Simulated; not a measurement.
# Ba2N: from the listed structure to its properties, part 2 of 3

Aim: for Ba2N, relax cell and atoms, see whether it has a gap, which orbitals make up the states near it and how charge is shared and compare with the cell as listed.

DFT PBE+D3(BJ), scalar-relativistic, plane waves, PAW. The steps go on from the part before.

## (3) Full relaxation

input.yaml reads:

```yaml
crystal:
  lattice:
    - [2.0145, 1.1630721173, 7.475]
    - [-2.0145, 1.1630721173, 7.475]
    - [0.0, -2.3261442346, 7.475]
  atoms:
    - { symbol: Ba, position: [0.26647, 0.26647, 0.26647] }
    - { symbol: Ba, position: [0.73353, 0.73353, 0.73353] }
    - { symbol: "N", position: [0.0, 0.0, 0.0] }
basis:
  ecutwfc: 420
kpoints:
  mp_grid: { grid: [12, 12, 12] }
hamiltonian:
  xc: pbe
  dispersion: d3bj
scf:
  occupations: { method: gaussian, width: 0.1 }
output:
  forces: true
  stress: true
  eigenvalues: true
relax:
  adjacent_minimum: "off"
  f_tol: 0.005
  max_steps: 80
  cell: { stress_tol: 0.05 }
```

The run is started by

```console
dft run input.yaml --threads 1 --pin off --max-ram 2560MiB --backend cpu --events-out ev --progress --plain --runs-dir out
```

The program printed:

```text
Warning: RAYON_NUM_THREADS=1 ignored (pool sized by the plan → 1); use --threads N
basis.fft_grid_basis auto: the FFT boxes are laid along the combinations [[1, 0, -1], [0, 1, -1], [0, 0, 1]] of the cell's own vectors, 4.029, 4.029 and 7.829 Å long. The dense box has 27×27×54 points. Along the cell's own vectors, as sized, it would have 54×54×54, 4.00 times as many. Of the 12 symmetry operations that the crystal satisfies within crystal.symmetry.tolerance (time reversal apart; of a slab, those that keep its plane) the dense box along the cell's own vectors carries 12, and the one as laid loses 8 of those. basis.fft_grid_basis: typed keeps the cell's own vectors: state it where this run's energies or levels are differenced outside the engine with another run's, or held beside a run that keeps those vectors.
Engine: dft, x86_64-unknown-linux-gnu
Pseudopotentials: kind: paw
Pseudopotential: Ba, paw, valence charge 10, recommended cutoff 420 eV (normal), Ba.paw
Pseudopotential: N, paw, valence charge 5, recommended cutoff 420 eV (normal), N.paw
Functional definition: PBE
  parameter kappa = 0.804
  parameter beta = 0.06672455060314922
  exchange = pbe_x(kappa = kappa, mu = beta*pi^2/3)
  correlation = pbe_c(beta = beta)
Crystal: 3 atoms, lattice volume = 105.084 Å³
Basis set: ecut = 420 eV, 2047 PW (Γ), FFT grids on a1−a3, a2−a3, a3, exchange–correlation on 54×54×108 points (8 copies of the dense FFT grid, shifted against one another)
Bands: 17, of which v1, the nominal top of the filled ones, is band 13 counted from 1 (12 counted from 0)
Symmetry: 12 space group operations
Space group: R-3m (ITA 166), of the structure as read, at distance tolerance 4.7e-5 Å
k-points: 189 of 1728
Non-local potential: Ba, projectors of the file, l = 0: 3, l = 1: 2, l = 2: 2, l = 3: 2
Non-local potential: N, projectors of the file, l = 0: 2, l = 1: 2, l = 2: 1
PAW form: soft (Blöchl's): semilocal exchange-correlation on the pseudo side does not see the compensation charge
PAW one-centre angular grid: Ba, 194 points (default); XC on 64 Gauss nodes
PAW one-centre angular grid: N, 110 points (default); XC on 64 Gauss nodes
Initial density: superposition of atomic densities (neutral atoms: chi_scale 0, normalization atom), corrected by the library's trained network
Initial wavefunctions: pseudopotential atomic-orbital guess
Functional: x = pbe(κ = 0.804, μ = 0.2195149727645171), c = pbe(β = 0.06672455060314922)
SCF iter   1: F=—  HF=-12285.051892 eV  |F-HF|=—  |Δ(HF+E_count)|=         —  Δρ=4.04e-3  dr2=4.29e-2  ethr=1.77e-3  ⟨swp⟩=6.8  Hψ=19956  notcnv=0
preconditioner: auto → Kerker (q_TF=auto, 2.148 Å⁻¹)  [metal: Δε(μ)=0.015 eV  Ē_g=10.973 eV  σ=0.100 eV  W_gap=0.08  n_scr=22 (ndim 8)  ℏωp=16.6 eV  f_vac=0.000  D(μ)=2.45/eV (n_scr^D=16)]
SCF iter   2: F=—  HF=-12285.046611 eV  |F-HF|=—  |Δ(HF+E_count)|=   5.28e-3  Δρ=2.29e-3  dr2=8.91e-3  ethr=1.71e-4  ⟨swp⟩=2.0  Hψ=5376  notcnv=0  defer=4
SCF iter   3: F=—  HF=-12285.045615 eV  |F-HF|=—  |Δ(HF+E_count)|=   9.96e-4  Δρ=8.60e-4  dr2=5.68e-3  ethr=3.56e-5  ⟨swp⟩=2.0  Hψ=3739  notcnv=0  defer=4
SCF iter   4: F=—  HF=-12285.044802 eV  |F-HF|=—  |Δ(HF+E_count)|=   8.13e-4  Δρ=3.26e-4  dr2=5.00e-4  ethr=2.27e-5  ⟨swp⟩=2.7  Hψ=5005  notcnv=0  defer=4
SCF iter   5: F=—  HF=-12285.044722 eV  |F-HF|=—  |Δ(HF+E_count)|=   8.02e-5  Δρ=1.47e-4  dr2=5.80e-5  ethr=2.00e-6  ⟨swp⟩=1.7  Hψ=3331  notcnv=0  defer=4
SCF iter   6: F=—  HF=-12285.044722 eV  |F-HF|=—  |Δ(HF+E_count)|=   6.35e-7  Δρ=3.08e-5  dr2=4.42e-6  ethr=2.32e-7  ⟨swp⟩=2.6  Hψ=5576  notcnv=0  defer=4
SCF iter   7: F=—  HF=-12285.044722 eV  |F-HF|=—  |Δ(HF+E_count)|=   1.76e-7  Δρ=9.37e-6  dr2=1.87e-7  ethr=1.77e-8  ⟨swp⟩=2.5  Hψ=4910  notcnv=0  defer=4
SCF iter   8: F=-12285.044722 eV  HF=-12285.044722 eV  |F-HF|=3.54e-9  |Δ(HF+E_count)|=   6.03e-8  Δρ=2.81e-6  dr2=1.42e-8  ethr=4.00e-10  ⟨swp⟩=6.2  Hψ=16762  notcnv=0
SCF 1 converged in 8 iterations: F = -12285.044722 eV  dr2 = 1.42e-8
relax step   1: F+E_penalty+E_count = -12285.04472226 eV  Δ(F+E_penalty+E_count) = +0.000e0 eV  max|allowed force component| = 1.298e-1 eV/Å  Δτ_max = 0.0000 Å  P = -1.062 GPa  Ω = 105.084 Å³  (8 SCF iters, dr2 threshold 1.00e-7 eV, accepted)
Crystal: 3 atoms, lattice volume = 100.655 Å³
Basis set: ecut = 420 eV, 1987 PW (Γ), FFT grids on a1−a3, a2−a3, a3, exchange–correlation on 54×54×108 points (8 copies of the dense FFT grid, shifted against one another)
Initial density: handed on by an earlier stage of this run
Initial wavefunctions: those handed on with the density
iter 1 solved again at ethr=1.25e-3 eV; its pass at ethr=3.10e-3 eV (dr2=3.13e-1 eV) is discarded
SCF iter   1: F=—  HF=-12285.048154 eV  |F-HF|=—  |Δ(HF+E_count)|=         —  Δρ=1.06e-2  dr2=3.12e-1  ethr=1.25e-3  ⟨swp⟩=1.0  Hψ=23679  notcnv=0
preconditioner: auto → Kerker (q_TF=auto, 2.163 Å⁻¹)  [metal: Δε(μ)=0.019 eV  Ē_g=11.224 eV  σ=0.100 eV  W_gap=0.11  n_scr=22 (ndim 8)  ℏωp=17.0 eV  f_vac=0.000  D(μ)=2.24/eV (n_scr^D=16)]
SCF iter   2: F=—  HF=-12285.011623 eV  |F-HF|=—  |Δ(HF+E_count)|=   3.65e-2  Δρ=4.80e-3  dr2=5.98e-2  ethr=1.25e-3  ⟨swp⟩=2.6  Hψ=4747  notcnv=0
SCF iter   3: F=—  HF=-12285.004856 eV  |F-HF|=—  |Δ(HF+E_count)|=   6.77e-3  Δρ=2.07e-3  dr2=3.87e-2  ethr=2.39e-4  ⟨swp⟩=1.5  Hψ=4343  notcnv=0
SCF iter   4: F=—  HF=-12284.996716 eV  |F-HF|=—  |Δ(HF+E_count)|=   8.14e-3  Δρ=6.56e-4  dr2=5.42e-4  ethr=1.55e-4  ⟨swp⟩=2.6  Hψ=4904  notcnv=0
SCF iter   5: F=—  HF=-12284.996722 eV  |F-HF|=—  |Δ(HF+E_count)|=   5.78e-6  Δρ=1.37e-4  dr2=4.86e-5  ethr=2.17e-6  ⟨swp⟩=2.2  Hψ=4423  notcnv=0
SCF iter   6: F=—  HF=-12284.996726 eV  |F-HF|=—  |Δ(HF+E_count)|=   4.11e-6  Δρ=3.78e-5  dr2=2.35e-6  ethr=1.94e-7  ⟨swp⟩=2.7  Hψ=5084  notcnv=0
SCF iter   7: F=-12284.996727 eV  HF=-12284.996727 eV  |F-HF|=7.92e-8  |Δ(HF+E_count)|=   1.29e-6  Δρ=1.00e-5  dr2=1.60e-7  ethr=1.20e-9  ⟨swp⟩=7.7  Hψ=19329  notcnv=0
SCF 2 converged in 7 iterations: F = -12284.996727 eV  dr2 = 1.60e-7
relax step   2: F+E_penalty+E_count = -12284.99672715 eV  Δ(F+E_penalty+E_count) = +4.800e-2 eV  max|allowed force component| = 7.771e-1 eV/Å  Δτ_max = 0.0770 Å  P = +1.729 GPa  Ω = 100.655 Å³  energy of the carried Pulay correction = +2.393e-3 eV  (7 SCF iters, dr2 threshold 3.00e-7 eV, rejected (line search))
Crystal: 3 atoms, lattice volume = 102.683 Å³
Basis set: ecut = 420 eV, 2005 PW (Γ), FFT grids on a1−a3, a2−a3, a3, exchange–correlation on 54×54×108 points (8 copies of the dense FFT grid, shifted against one another)
iter 1 solved again at ethr=1.28e-3 eV; its pass at ethr=3.10e-3 eV (dr2=3.19e-1 eV) is discarded
SCF iter   1: F=—  HF=-12285.105186 eV  |F-HF|=—  |Δ(HF+E_count)|=         —  Δρ=1.06e-2  dr2=3.22e-1  ethr=1.28e-3  ⟨swp⟩=1.0  Hψ=23298  notcnv=0
preconditioner: auto → Kerker (q_TF=auto, 2.156 Å⁻¹)  [metal: Δε(μ)=0.004 eV  Ē_g=10.921 eV  σ=0.100 eV  W_gap=0.02  n_scr=22 (ndim 8)  ℏωp=16.8 eV  f_vac=0.000  D(μ)=2.42/eV (n_scr^D=16)]
SCF iter   2: F=—  HF=-12285.072498 eV  |F-HF|=—  |Δ(HF+E_count)|=   3.27e-2  Δρ=5.57e-3  dr2=5.50e-2  ethr=1.28e-3  ⟨swp⟩=2.2  Hψ=4672  notcnv=0
SCF iter   3: F=—  HF=-12285.065128 eV  |F-HF|=—  |Δ(HF+E_count)|=   7.37e-3  Δρ=1.97e-3  dr2=3.40e-2  ethr=2.20e-4  ⟨swp⟩=2.0  Hψ=4565  notcnv=0
SCF iter   4: F=—  HF=-12285.059616 eV  |F-HF|=—  |Δ(HF+E_count)|=   5.51e-3  Δρ=9.57e-4  dr2=8.99e-3  ethr=1.36e-4  ⟨swp⟩=1.1  Hψ=3230  notcnv=0
SCF iter   5: F=—  HF=-12285.057761 eV  |F-HF|=—  |Δ(HF+E_count)|=   1.86e-3  Δρ=2.14e-4  dr2=4.87e-4  ethr=3.60e-5  ⟨swp⟩=1.7  Hψ=3626  notcnv=0
SCF iter   6: F=—  HF=-12285.057686 eV  |F-HF|=—  |Δ(HF+E_count)|=   7.48e-5  Δρ=3.75e-5  dr2=5.32e-6  ethr=1.95e-6  ⟨swp⟩=2.6  Hψ=4964  notcnv=0
SCF iter   7: F=—  HF=-12285.057694 eV  |F-HF|=—  |Δ(HF+E_count)|=   7.98e-6  Δρ=1.37e-5  dr2=3.61e-7  ethr=2.13e-8  ⟨swp⟩=2.4  Hψ=5080  notcnv=0
SCF iter   8: F=—  HF=-12285.057695 eV  |F-HF|=—  |Δ(HF+E_count)|=   3.00e-7  Δρ=4.41e-6  dr2=3.33e-8  ethr=1.44e-9  ⟨swp⟩=2.6  Hψ=5362  notcnv=0
SCF iter   9: F=—  HF=-12285.057695 eV  |F-HF|=—  |Δ(HF+E_count)|=   8.41e-9  Δρ=1.10e-6  dr2=2.55e-9  ethr=1.33e-10  ⟨swp⟩=2.1  Hψ=4088  notcnv=0
SCF iter  10: F=—  HF=-12285.057695 eV  |F-HF|=—  |Δ(HF+E_count)|=   1.25e-9  Δρ=2.69e-7  dr2=1.27e-10  ethr=1.02e-11  ⟨swp⟩=2.4  Hψ=5056  notcnv=0
SCF iter  11: F=-12285.057695 eV  HF=-12285.057695 eV  |F-HF|=1.64e-11  |Δ(HF+E_count)|=  8.73e-11  Δρ=8.36e-8  dr2=1.01e-11  ethr=1.00e-12  ⟨swp⟩=6.5  Hψ=17101  notcnv=0
SCF 3 converged in 11 iterations: F = -12285.057695 eV  dr2 = 1.01e-11
relax step   3: F+E_penalty+E_count = -12285.05769469 eV  Δ(F+E_penalty+E_count) = -1.297e-2 eV  max|allowed force component| = 3.315e-2 eV/Å  Δτ_max = 0.0001 Å  P = -0.399 GPa  Ω = 102.683 Å³  energy of the carried Pulay correction = +1.284e-3 eV  (11 SCF iters, accepted)
Crystal: 3 atoms, lattice volume = 100.992 Å³
iter 1 solved again at ethr=2.41e-6 eV; its pass at ethr=3.10e-3 eV (dr2=6.03e-4 eV) is discarded
SCF iter   1: F=—  HF=-12285.060626 eV  |F-HF|=—  |Δ(HF+E_count)|=         —  Δρ=7.37e-4  dr2=5.98e-4  ethr=2.41e-6  ⟨swp⟩=2.0  Hψ=21941  notcnv=0
preconditioner: auto → Kerker (q_TF=auto, 2.162 Å⁻¹)  [metal: Δε(μ)=0.021 eV  Ē_g=11.058 eV  σ=0.100 eV  W_gap=0.12  n_scr=22 (ndim 8)  ℏωp=16.9 eV  f_vac=0.000  D(μ)=2.47/eV (n_scr^D=16)]
SCF iter   2: F=—  HF=-12285.060587 eV  |F-HF|=—  |Δ(HF+E_count)|=   3.85e-5  Δρ=4.22e-4  dr2=2.12e-4  ethr=2.39e-6  ⟨swp⟩=2.0  Hψ=3782  notcnv=0
SCF iter   3: F=—  HF=-12285.060599 eV  |F-HF|=—  |Δ(HF+E_count)|=   1.18e-5  Δρ=2.38e-4  dr2=7.71e-5  ethr=8.50e-7  ⟨swp⟩=2.2  Hψ=4074  notcnv=0
SCF iter   4: F=—  HF=-12285.060602 eV  |F-HF|=—  |Δ(HF+E_count)|=   2.92e-6  Δρ=4.97e-5  dr2=9.87e-6  ethr=3.08e-7  ⟨swp⟩=3.0  Hψ=5326  notcnv=0
SCF iter   5: F=—  HF=-12285.060602 eV  |F-HF|=—  |Δ(HF+E_count)|=   2.29e-7  Δρ=1.56e-5  dr2=1.07e-6  ethr=3.95e-8  ⟨swp⟩=2.6  Hψ=4902  notcnv=0
SCF iter   6: F=-12285.060602 eV  HF=-12285.060602 eV  |F-HF|=1.73e-8  |Δ(HF+E_count)|=   1.79e-7  Δρ=3.16e-6  dr2=3.58e-8  ethr=1.20e-9  ⟨swp⟩=6.4  Hψ=16127  notcnv=0
SCF 4 converged in 6 iterations: F = -12285.060602 eV  dr2 = 3.58e-8
relax step   4: F+E_penalty+E_count = -12285.06060197 eV  Δ(F+E_penalty+E_count) = -2.907e-3 eV  max|allowed force component| = 1.352e-2 eV/Å  Δτ_max = 0.0056 Å  P = +0.011 GPa  Ω = 100.992 Å³  energy of the carried Pulay correction = +2.207e-3 eV  (6 SCF iters, dr2 threshold 3.00e-7 eV, accepted)
Crystal: 3 atoms, lattice volume = 101.189 Å³
iter 1 solved again at ethr=1.03e-6 eV; its pass at ethr=3.10e-3 eV (dr2=2.57e-4 eV) is discarded
SCF iter   1: F=—  HF=-12285.060557 eV  |F-HF|=—  |Δ(HF+E_count)|=         —  Δρ=3.04e-4  dr2=2.73e-4  ethr=1.03e-6  ⟨swp⟩=2.0  Hψ=19734  notcnv=0
preconditioner: auto → Kerker (q_TF=auto, 2.161 Å⁻¹)  [metal: Δε(μ)=0.028 eV  Ē_g=11.067 eV  σ=0.100 eV  W_gap=0.16  n_scr=22 (ndim 8)  ℏωp=16.9 eV  f_vac=0.000  D(μ)=2.45/eV (n_scr^D=16)]
SCF iter   2: F=—  HF=-12285.060530 eV  |F-HF|=—  |Δ(HF+E_count)|=   2.70e-5  Δρ=1.60e-4  dr2=5.77e-5  ethr=1.03e-6  ⟨swp⟩=2.0  Hψ=3758  notcnv=0
SCF iter   3: F=—  HF=-12285.060531 eV  |F-HF|=—  |Δ(HF+E_count)|=   4.19e-7  Δρ=7.78e-5  dr2=3.42e-5  ethr=2.31e-7  ⟨swp⟩=2.0  Hψ=3723  notcnv=0
SCF iter   4: F=—  HF=-12285.060526 eV  |F-HF|=—  |Δ(HF+E_count)|=   4.76e-6  Δρ=2.28e-5  dr2=7.92e-7  ethr=1.37e-7  ⟨swp⟩=2.6  Hψ=5006  notcnv=0
SCF iter   5: F=—  HF=-12285.060524 eV  |F-HF|=—  |Δ(HF+E_count)|=   1.60e-6  Δρ=5.78e-6  dr2=8.47e-8  ethr=3.17e-9  ⟨swp⟩=2.7  Hψ=5606  notcnv=0
SCF iter   6: F=-12285.060524 eV  HF=-12285.060524 eV  |F-HF|=2.32e-9  |Δ(HF+E_count)|=   1.04e-8  Δρ=1.75e-6  dr2=5.32e-9  ethr=4.57e-11  ⟨swp⟩=6.1  Hψ=15729  notcnv=0
SCF 5 converged in 6 iterations: F = -12285.060524 eV  dr2 = 5.32e-9
relax step   5: F+E_penalty+E_count = -12285.06052421 eV  Δ(F+E_penalty+E_count) = +7.776e-5 eV  max|allowed force component| = 8.414e-3 eV/Å  Δτ_max = 0.0036 Å  P = +0.012 GPa  Ω = 101.189 Å³  energy of the carried Pulay correction = +2.098e-3 eV  (6 SCF iters, dr2 threshold 1.14e-8 eV, accepted)
Crystal: 3 atoms, lattice volume = 101.166 Å³
iter 1 solved again at ethr=1.31e-7 eV; its pass at ethr=3.10e-3 eV (dr2=3.28e-5 eV) is discarded
SCF iter   1: F=—  HF=-12285.060543 eV  |F-HF|=—  |Δ(HF+E_count)|=         —  Δρ=1.10e-4  dr2=3.42e-5  ethr=1.31e-7  ⟨swp⟩=2.0  Hψ=19316  notcnv=0
preconditioner: auto → Kerker (q_TF=auto, 2.161 Å⁻¹)  [metal: Δε(μ)=0.022 eV  Ē_g=11.061 eV  σ=0.100 eV  W_gap=0.12  n_scr=22 (ndim 8)  ℏωp=16.9 eV  f_vac=0.000  D(μ)=2.46/eV (n_scr^D=16)]
SCF iter   2: F=—  HF=-12285.060547 eV  |F-HF|=—  |Δ(HF+E_count)|=   4.07e-6  Δρ=5.60e-5  dr2=6.50e-6  ethr=1.31e-7  ⟨swp⟩=2.0  Hψ=3793  notcnv=0
SCF iter   3: F=—  HF=-12285.060546 eV  |F-HF|=—  |Δ(HF+E_count)|=   7.42e-7  Δρ=2.44e-5  dr2=4.03e-6  ethr=2.60e-8  ⟨swp⟩=2.0  Hψ=3728  notcnv=0
SCF iter   4: F=—  HF=-12285.060545 eV  |F-HF|=—  |Δ(HF+E_count)|=   9.25e-7  Δρ=7.53e-6  dr2=8.56e-8  ethr=1.61e-8  ⟨swp⟩=2.7  Hψ=4991  notcnv=0
SCF iter   5: F=—  HF=-12285.060545 eV  |F-HF|=—  |Δ(HF+E_count)|=   1.28e-9  Δρ=2.42e-6  dr2=1.22e-8  ethr=3.42e-10  ⟨swp⟩=2.6  Hψ=4944  notcnv=0
SCF iter   6: F=-12285.060545 eV  HF=-12285.060545 eV  |F-HF|=2.58e-10  |Δ(HF+E_count)|=   1.90e-9  Δρ=5.40e-7  dr2=4.81e-10  ethr=1.77e-11  ⟨swp⟩=4.2  Hψ=11313  notcnv=0
SCF 6 converged in 6 iterations: F = -12285.060545 eV  dr2 = 4.81e-10
relax step   6: F+E_penalty+E_count = -12285.06054501 eV  Δ(F+E_penalty+E_count) = -2.080e-5 eV  max|allowed force component| = 1.107e-4 eV/Å  Δτ_max = 0.0011 Å  P = -0.000 GPa  Ω = 101.166 Å³  energy of the carried Pulay correction = +2.111e-3 eV  (6 SCF iters, dr2 threshold 4.43e-9 eV, accepted)
Initial wavefunctions: pseudopotential atomic-orbital guess (no wavefunctions were taken with the density)
iter 1 solved again at ethr=1.42e-6 eV; its pass at ethr=3.10e-3 eV (dr2=3.55e-4 eV) is discarded
SCF iter   1: F=—  HF=-12285.058814 eV  |F-HF|=—  |Δ(HF+E_count)|=         —  Δρ=8.14e-5  dr2=1.27e-6  ethr=1.42e-6  ⟨swp⟩=2.6  Hψ=27459  notcnv=0
eigensolver tolerance schedule: the retry pair's looser diagonalisation over-reported the residual by 279.31 of it (diagonalisation noise at 0.15 of the residual, at the tolerance the schedule requests for it); recorded, not acted on — ethr = c·dr2/N_el stays at c = 1.0e-1
preconditioner: auto → Kerker (q_TF=auto, 2.161 Å⁻¹)  [metal: Δε(μ)=0.024 eV  Ē_g=11.062 eV  σ=0.100 eV  W_gap=0.13  n_scr=22 (ndim 8)  ℏωp=16.9 eV  f_vac=0.000  D(μ)=2.46/eV (n_scr^D=16)]
SCF iter   2: F=—  HF=-12285.058825 eV  |F-HF|=—  |Δ(HF+E_count)|=   1.08e-5  Δρ=4.17e-5  dr2=5.41e-7  ethr=5.06e-9  ⟨swp⟩=2.0  Hψ=5446  notcnv=0
SCF iter   3: F=—  HF=-12285.058826 eV  |F-HF|=—  |Δ(HF+E_count)|=   8.63e-7  Δρ=2.02e-5  dr2=5.82e-8  ethr=2.16e-9  ⟨swp⟩=2.0  Hψ=3812  notcnv=0
SCF iter   4: F=—  HF=-12285.058826 eV  |F-HF|=—  |Δ(HF+E_count)|=   2.88e-7  Δρ=8.94e-7  dr2=2.90e-10  ethr=2.33e-10  ⟨swp⟩=2.0  Hψ=5259  notcnv=0
SCF iter   5: F=—  HF=-12285.058826 eV  |F-HF|=—  |Δ(HF+E_count)|=  5.51e-10  Δρ=1.78e-7  dr2=5.88e-11  ethr=1.00e-12  ⟨swp⟩=6.5  Hψ=15981  notcnv=0
SCF iter   6: F=-12285.058826 eV  HF=-12285.058826 eV  |F-HF|=5.46e-12  |Δ(HF+E_count)|=  1.82e-12  Δρ=5.36e-8  dr2=1.20e-11  ethr=1.00e-12  ⟨swp⟩=5.0  Hψ=13559  notcnv=0
SCF 7 converged in 6 iterations: F = -12285.058826 eV  dr2 = 1.20e-11
relax step   7: F+E_penalty+E_count = -12285.05882627 eV  Δ(F+E_penalty+E_count) = +1.719e-3 eV  max|allowed force component| = 2.178e-5 eV/Å  Δτ_max = 0.0000 Å  P = -0.029 GPa  Ω = 101.166 Å³  stress off target by 3.28e-2 GPa  SCF on the basis re-selected at this cell (its energy is not comparable with the rows above)  (6 SCF iters)
basis re-selected at this cell: Δ(F+E_penalty+E_count) = +1.719e-3 eV, ΔP = -0.029 GPa vs the last step (what re-selecting the basis moved, of the pressure what is left beyond the Pulay correction that the steps carried, after the strain that the cell walked since its last selection, with what the two solves' SCF thresholds leave and, on support functions, any second-order correction that the steps lacked; it is no measure of the basis error at this ecutwfc). This SCF's stress stands 3.28e-2 GPa from its target on what of the cell is left free (relax.cell.stress_tol is 5.00e-2 GPa) and its largest allowed force component is 2.18e-5 eV/Å (relax.f_tol is 5.00e-3 eV/Å): within both
SCF converged after 6 iterations
Free energy (F): -12285.058826 eV
Harris-Foulkes:  -12285.058826 eV  (|F-HF|=5.46e-12)
Internal energy: -12285.046515 eV  (E = F + TS)
E sigma→0 (E₀):  -12285.052671 eV
Entropy (-TS):   -0.012311 eV (-4.104 meV/atom)
Fermi energy:    8.238577 eV
--- Per-component energies (eV) ---
  E_band       = -101.956532
  E_kinetic    = 466.780335
  E_local      = -1187.623248  (includes V_loc(G=0)·N_el)
  E_nonlocal   = 160.571700
  E_hartree    = 448.577312
  E_xc         = -397.150827
  E_vxc        = -348.963214  (∫ρ·V_xc dr)
  E_paw        = -10578.425743  (= ΣΔE_a)
  E_vpaw       = -89.876921  (= ΣTr[D̂ρ^β])
  E_aug_tail   = 0.000086  (compensation charges beyond the density's cutoff)
  E_ewald      = -1197.113479
  E_disp       = -0.662650  (pairwise vdW)
  E_smearing   = -0.012311  (= −TS)
  E_closure    = 0.000000  (closes the sum)
  Σ components = -12285.058826   (vs F -12285.058826, Δ=0.00e0)
--- Forces (eV/Å), atoms counted from 1 ---
  atom   1  Ba     0.00000000     0.00000000     0.00002178
  atom   2  Ba    -0.00000000    -0.00000000    -0.00002178
  atom   3  N     -0.00000000    -0.00000000     0.00000000
  max |Σ_I F_I| component: 1.16e-18 eV/Å
--- Stress (GPa, compression-positive) ---
       -0.032831       0.000000      -0.000000
        0.000000      -0.032831       0.000000
       -0.000000       0.000000      -0.022745
  P = ⅓ Tr σ = -0.0295 GPa (-0.295 kbar)
--- Band table (eV; the first three rows and the last of 189) ---
  k-point 0: bands = ["-19.9141", "-19.7383", "-6.4525", "-4.6692", "-4.6692", "-4.6202", "-4.5576", "-4.5576", "-2.8822", "5.3960", "6.2095", "6.2095", "6.7131", "9.8825", "10.1830", "10.7183", "10.7183"]
  k-point 1: bands = ["-19.9028", "-19.7324", "-6.4380", "-4.7891", "-4.7001", "-4.6595", "-4.5968", "-4.5630", "-2.8336", "5.5195", "6.0252", "6.2440", "7.0311", "9.8810", "9.9947", "10.6340", "10.8237"]
  k-point 2: bands = ["-19.8713", "-19.7167", "-6.4110", "-5.0559", "-4.8564", "-4.7748", "-4.5994", "-4.5862", "-2.7607", "5.7407", "5.9881", "6.3291", "7.4762", "9.4238", "10.1687", "10.4500", "11.1066"]
  k-point 188: bands = ["-19.9091", "-19.7436", "-6.3946", "-4.7475", "-4.6646", "-4.6646", "-4.5625", "-4.5625", "-2.8166", "5.2884", "6.2157", "6.2157", "7.4941", "8.6745", "10.3962", "10.7828", "10.7828"]
--- Relaxed structure (6 steps of the walk, 5 accepted, 1 SCFs on fresh bases) ---
  F+E_penalty+E_count = -12285.05882627 eV   max|allowed force component| = 2.178e-5 eV/Å   (the final SCF, on the basis selected at the relaxed cell)
  cell:  # Å, volume = 101.1665 Å³
    - [1.9825972485929393, 1.144653055169745, 7.429797760609183]
    - [-1.9825972485929393, 1.144653055169745, 7.429797760609183]
    - [1.2771540127448158e-32, -2.28930611033949, 7.429797760609183]
  atoms:
    - { symbol: Ba, position: [0.2663280518197019, 0.2663280518197019, 0.2663280518197019] }
    - { symbol: Ba, position: [0.733671948180298, 0.733671948180298, 0.733671948180298] }
    - { symbol: N, position: [1.954061886493751e-20, 1.9540618864937495e-20, 1.954061886493766e-20] }
```

It took 2.2 min on 1 thread of Intel Xeon Platinum 8375C at 2.90GHz (Ice Lake), shared host; peak memory 0.64 GiB.

Relaxation path:

```
step  E - E(step 1) (eV/cell)  largest force component (eV/Å)  pressure (GPa)  volume (Å³)
   1                   0.0000                          0.1298           -1.06       105.08
   2                   0.0480                          0.7771            1.73       100.66
   3                  -0.0130                          0.0332           -0.40       102.68
   4                  -0.0159                          0.0135            0.01       100.99
   5                  -0.0158                          0.0084            0.01       101.19
   6                  -0.0158                          0.0001            0.00       101.17
   7                  -0.0141                          0.0000           -0.03       101.17
```

Step 1 is the start. Step 7 repeats the geometry before it on a plane-wave basis chosen anew for that cell, so its energy need not be comparable with the rows above. Step 2 was tried and not accepted.

Lengths and angles in the start's conventional setting:

|  | before | after | change |
| --- | --- | --- | --- |
| a (Å) | 4.029 | 3.965 | -1.6 % |
| b (Å) | 4.029 | 3.965 | -1.6 % |
| c (Å) | 22.425 | 22.289 | -0.6 % |
| volume (Å³/atom) | 35.03 | 33.72 | -3.7 % |
| shortest distance (Å) | 2.768 | 2.733 | -1.2 % |
| space group (0.01 Å) | R-3m | R-3m | same |

Forces and stress were held to the start's 12 operations: a distortion of lower symmetry was not tested.

(Part 2 of 3 ends here.)
